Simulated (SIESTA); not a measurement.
## YCuF5 under changes of volume

One of the cells (16.951 Å³/atom); the others are scaled copies at fixed shape and fractional positions:

```
Y Cu F
1.0
    -2.11615    3.47550    4.03327
     2.11615   -3.47550    4.03327
     2.11615    3.47550   -4.03327
Y Cu F
1 1 5
Direct
  0.50000 0.50000 0.00000
  0.00000 0.00000 0.00000
  0.50000 0.00000 0.50000
  0.77434 0.77434 0.00000
  0.22565 0.22565 0.00000
  0.18689 0.50000 0.68689
  0.81311 0.50000 0.31311
```

The cell comes from a database or a generator and needn't be the stable form of this composition.

```yaml
Program: SIESTA 5.4.2
Functional: LDA
Potentials_or_basis: PseudoDojo 0.4 standard (LDA files)
Basis: DZP (energy shift 0.003 Ry; two zetas on semicore shells)
Grid_cutoff: 800 Ry
Energy_shift: 0.003 Ry
k_mesh: 5 × 5 × 5
Occupations: fermi-dirac, width 0.05 eV
Spin: no spin polarisation
```

| volume (Å³/atom) | energy over the lowest point (meV/atom) | pressure (GPa) | largest force (eV/Å) |
| --- | --- | --- | --- |
| 15.933 | 0.00 | 0.0 | 0.624 |
| 16.273 | 2.13 | -1.9 | 0.448 |
| 16.612 | 8.00 | -3.5 | 0.285 |
| 16.951 | 17.20 | -5.0 | 0.157 |
| 17.290 | 29.34 | -6.3 | 0.193 |
| 17.629 | ? | ? | ? |
| 17.968 | 61.32 | -8.6 | 0.268 |

What does the run at 17.629 Å³/atom give?

Energy over the lowest point 44.15 meV/atom; pressure -7.5 GPa; largest force 0.231 eV/Å.

Worked out: A Birch-Murnaghan fit of order 3 (a polynomial in V^(-2/3)) to the other rows has its minimum at 15.92 Å³/atom, just outside them, with B0 = V·E''(V) = 93 GPa and B' = 4.4 at fixed shape and positions, which overstates the stiffness. It gives 44.15 meV/atom at 17.629 Å³/atom, against the run's 44.15, and -dE/dV = -7.6 GPa, against -7.5.

Energies are extrapolated to zero smearing.

Caveats: short orbitals over semicore shells can move pressures by several GPa; the basis of atomic orbitals isn't converged, which shifts pressures, moduli and gaps; an odd number of electrons without spin polarisation forces a metal; a magnetic or distorted state may lie lower; the run has no spin polarisation.

Timing: 7 timed runs behind this (LDA single point; inputs of 7 atoms) took 2.5 to 2.8 min of wall time each (median 2.7 min), on one thread of Arm Neoverse V1. Launch command of the longest: `siesta YCuF5.fdf > YCuF5.out 2>&1`. The hosts were shared with other jobs.
